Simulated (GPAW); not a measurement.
The system is SbAs.

```
Sb As
1.0
     2.03271    1.17359    3.71659
    -2.03271    1.17359    3.71659
     0.00000   -2.34718    3.71659
Sb As
1 1
Direct
  0.77090 0.77090 0.77090
  0.22910 0.22910 0.22910
```

The cell is a database's computed one.

| Item | Value |
| --- | --- |
| Program | GPAW 26.7.0 |
| Task | relaxation of cell and atoms |
| Functional | PBE |
| Potentials or basis | GPAW PAW data sets (gpaw-data 1.2.1) |
| Cutoff | 600 eV |
| Basis | pw |
| k mesh | 8 × 8 × 8 |
| Occupations | fermi-dirac, width 0.05 eV |
| Spin | no spin polarisation |

At the start: pressure 1.0 GPa; volume 26.60 Å³/atom.

Question: How do energy, volume and symmetry change on relaxing?

Answer: Over 24 steps the energy falls by 2.3 meV/atom and the volume is 26.75 Å³/atom (+0.6 %); space group R3m (No. 160, to 0.05 Å).

Step by step:
| step | energy change (eV) | largest force (eV/Å) | pressure (GPa) | volume (Å³) |
| --- | --- | --- | --- | --- |
| 1 | 0.0000 | 0.1611 | 0.98 | 53.20 |
| 2 | -0.0013 | 0.1266 | 0.76 | 53.33 |
| 3 | -0.0028 | 0.0665 | 0.38 | 53.56 |
| 4 | -0.0036 | 0.0041 | -0.07 | 53.84 |
| 5 | -0.0032 | 0.0601 | -0.45 | 54.07 |
| 6 | -0.0033 | 0.0566 | -0.43 | 54.06 |
| 7 | -0.0034 | 0.0496 | -0.39 | 54.03 |
| 8 | -0.0036 | 0.0395 | -0.33 | 53.98 |
| 9 | -0.0037 | 0.0270 | -0.26 | 53.93 |
| 10 | -0.0039 | 0.0125 | -0.18 | 53.86 |
| 11 | -0.0040 | 0.0028 | -0.09 | 53.79 |
| 12 | -0.0040 | 0.0175 | 0.00 | 53.73 |
| 13 | -0.0040 | 0.0310 | 0.08 | 53.66 |
| 14 | -0.0040 | 0.0413 | 0.14 | 53.60 |
| 15 | -0.0041 | 0.0467 | 0.17 | 53.55 |
| 16 | -0.0042 | 0.0461 | 0.17 | 53.52 |
| 17 | -0.0043 | 0.0383 | 0.13 | 53.52 |
| 18 | -0.0045 | 0.0232 | 0.05 | 53.53 |
| 19 | -0.0046 | 0.0027 | -0.06 | 53.56 |
| 20 | -0.0046 | 0.0153 | -0.15 | 53.56 |
| 21 | -0.0046 | 0.0143 | -0.14 | 53.55 |
| 22 | -0.0046 | 0.0121 | -0.13 | 53.54 |
| 23 | -0.0046 | 0.0091 | -0.10 | 53.53 |
| 24 | -0.0046 | 0.0053 | -0.08 | 53.51 |

Final structure:
```
Sb As
1.0
     2.05041    1.18380    3.67389
    -2.05041    1.18380    3.67389
     0.00000   -2.36761    3.67389
Sb As
1 1
Cartesian
  0.0000 0.0000 8.4828
  0.0000 0.0000 2.5389
```

Caveat: the real-space grid changes only in steps as the cell moves.

Cost: the PBE cell relaxation behind this (2 atoms in its input) took 12 min (wall time) on one thread of Arm Neoverse V1. The host was shared with other jobs.
